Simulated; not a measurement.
Working through a conversion between chain and input file of Li₃Mn₃CoO₈, space group R-3m

With the program's Python interface.

Input file `input.yaml`:
```yaml
crystal:
  lattice:
    - [2.932331, 1.692982, 4.895273]
    - [-2.932331, 1.692982, 4.895273]
    - [0.0, -3.385964, 4.895273]
  atoms:
    - { symbol: Li, position: [0.0, 0.0, 0.5] }
    - { symbol: Li, position: [0.0, 0.5, 0.0] }
    - { symbol: Li, position: [0.5, 0.0, 0.0] }
    - { symbol: Mn, position: [0.0, 0.5, 0.5], spin: 4.0 }
    - { symbol: Mn, position: [0.5, 0.0, 0.5], spin: 4.0 }
    - { symbol: Mn, position: [0.5, 0.5, 0.0], spin: 4.0 }
    - { symbol: Co, position: [0.0, 0.0, 0.0], spin: 2.5 }
    - { symbol: O, position: [0.257877, 0.767581, 0.767581] }
    - { symbol: O, position: [0.250413, 0.250413, 0.250413] }
    - { symbol: O, position: [0.767581, 0.767581, 0.257877] }
    - { symbol: O, position: [0.767581, 0.257877, 0.767581] }
    - { symbol: O, position: [0.232419, 0.742123, 0.232419] }
    - { symbol: O, position: [0.232419, 0.232419, 0.742123] }
    - { symbol: O, position: [0.749587, 0.749587, 0.749587] }
    - { symbol: O, position: [0.742123, 0.232419, 0.232419] }
magnetization:
  spin_polarized: true
kpoints:
  mp_grid: { kspacing: 0.3 }
hamiltonian:
  xc: lda
scf:
  occupations: { method: fermi_dirac, width: 0.05 }
output:
  stress: true
  eigenvalues: true
```

Run as a notebook:

```python
import dft as az
```

```python
calc = az.Calculation.from_yaml('input.yaml')
print(calc.to_python())
```

    (
        az.Lattice.of(((2.932331, 1.692982, 4.895273), (-2.932331, 1.692982, 4.895273), (0.0, -3.385964, 4.895273)))
        .atom("Li", (0.0, 0.0, 0.5))
        .atom("Li", (0.0, 0.5, 0.0))
        .atom("Li", (0.5, 0.0, 0.0))
        .atom("Mn", (0.0, 0.5, 0.5), moment=4.0)
        .atom("Mn", (0.5, 0.0, 0.5), moment=4.0)
        .atom("Mn", (0.5, 0.5, 0.0), moment=4.0)
        .atom("Co", (0.0, 0.0, 0.0), moment=2.5)
        .atom("O", (0.257877, 0.767581, 0.767581))
        .atom("O", (0.250413, 0.250413, 0.250413))
        .atom("O", (0.767581, 0.767581, 0.257877))
        .atom("O", (0.767581, 0.257877, 0.767581))
        .atom("O", (0.232419, 0.742123, 0.232419))
        .atom("O", (0.232419, 0.232419, 0.742123))
        .atom("O", (0.749587, 0.749587, 0.749587))
        .atom("O", (0.742123, 0.232419, 0.232419))
        .calculation()
        .kpoints(spacing=0.3)
        .functional("lda")
        .spin("collinear")
        .occupations(method="fermi_dirac", width=0.05)
        .stress()
        .band_table(publish=True)
    )

The input is only written out: it wasn't run, and its settings aren't tested. The structure comes from a database and needn't be a stable phase.

Cost: the run behind this (15 atoms in its input) needed 0.3 s (wall time) on one thread of Arm Neoverse V2. The host was shared with other jobs. The program was a development build.
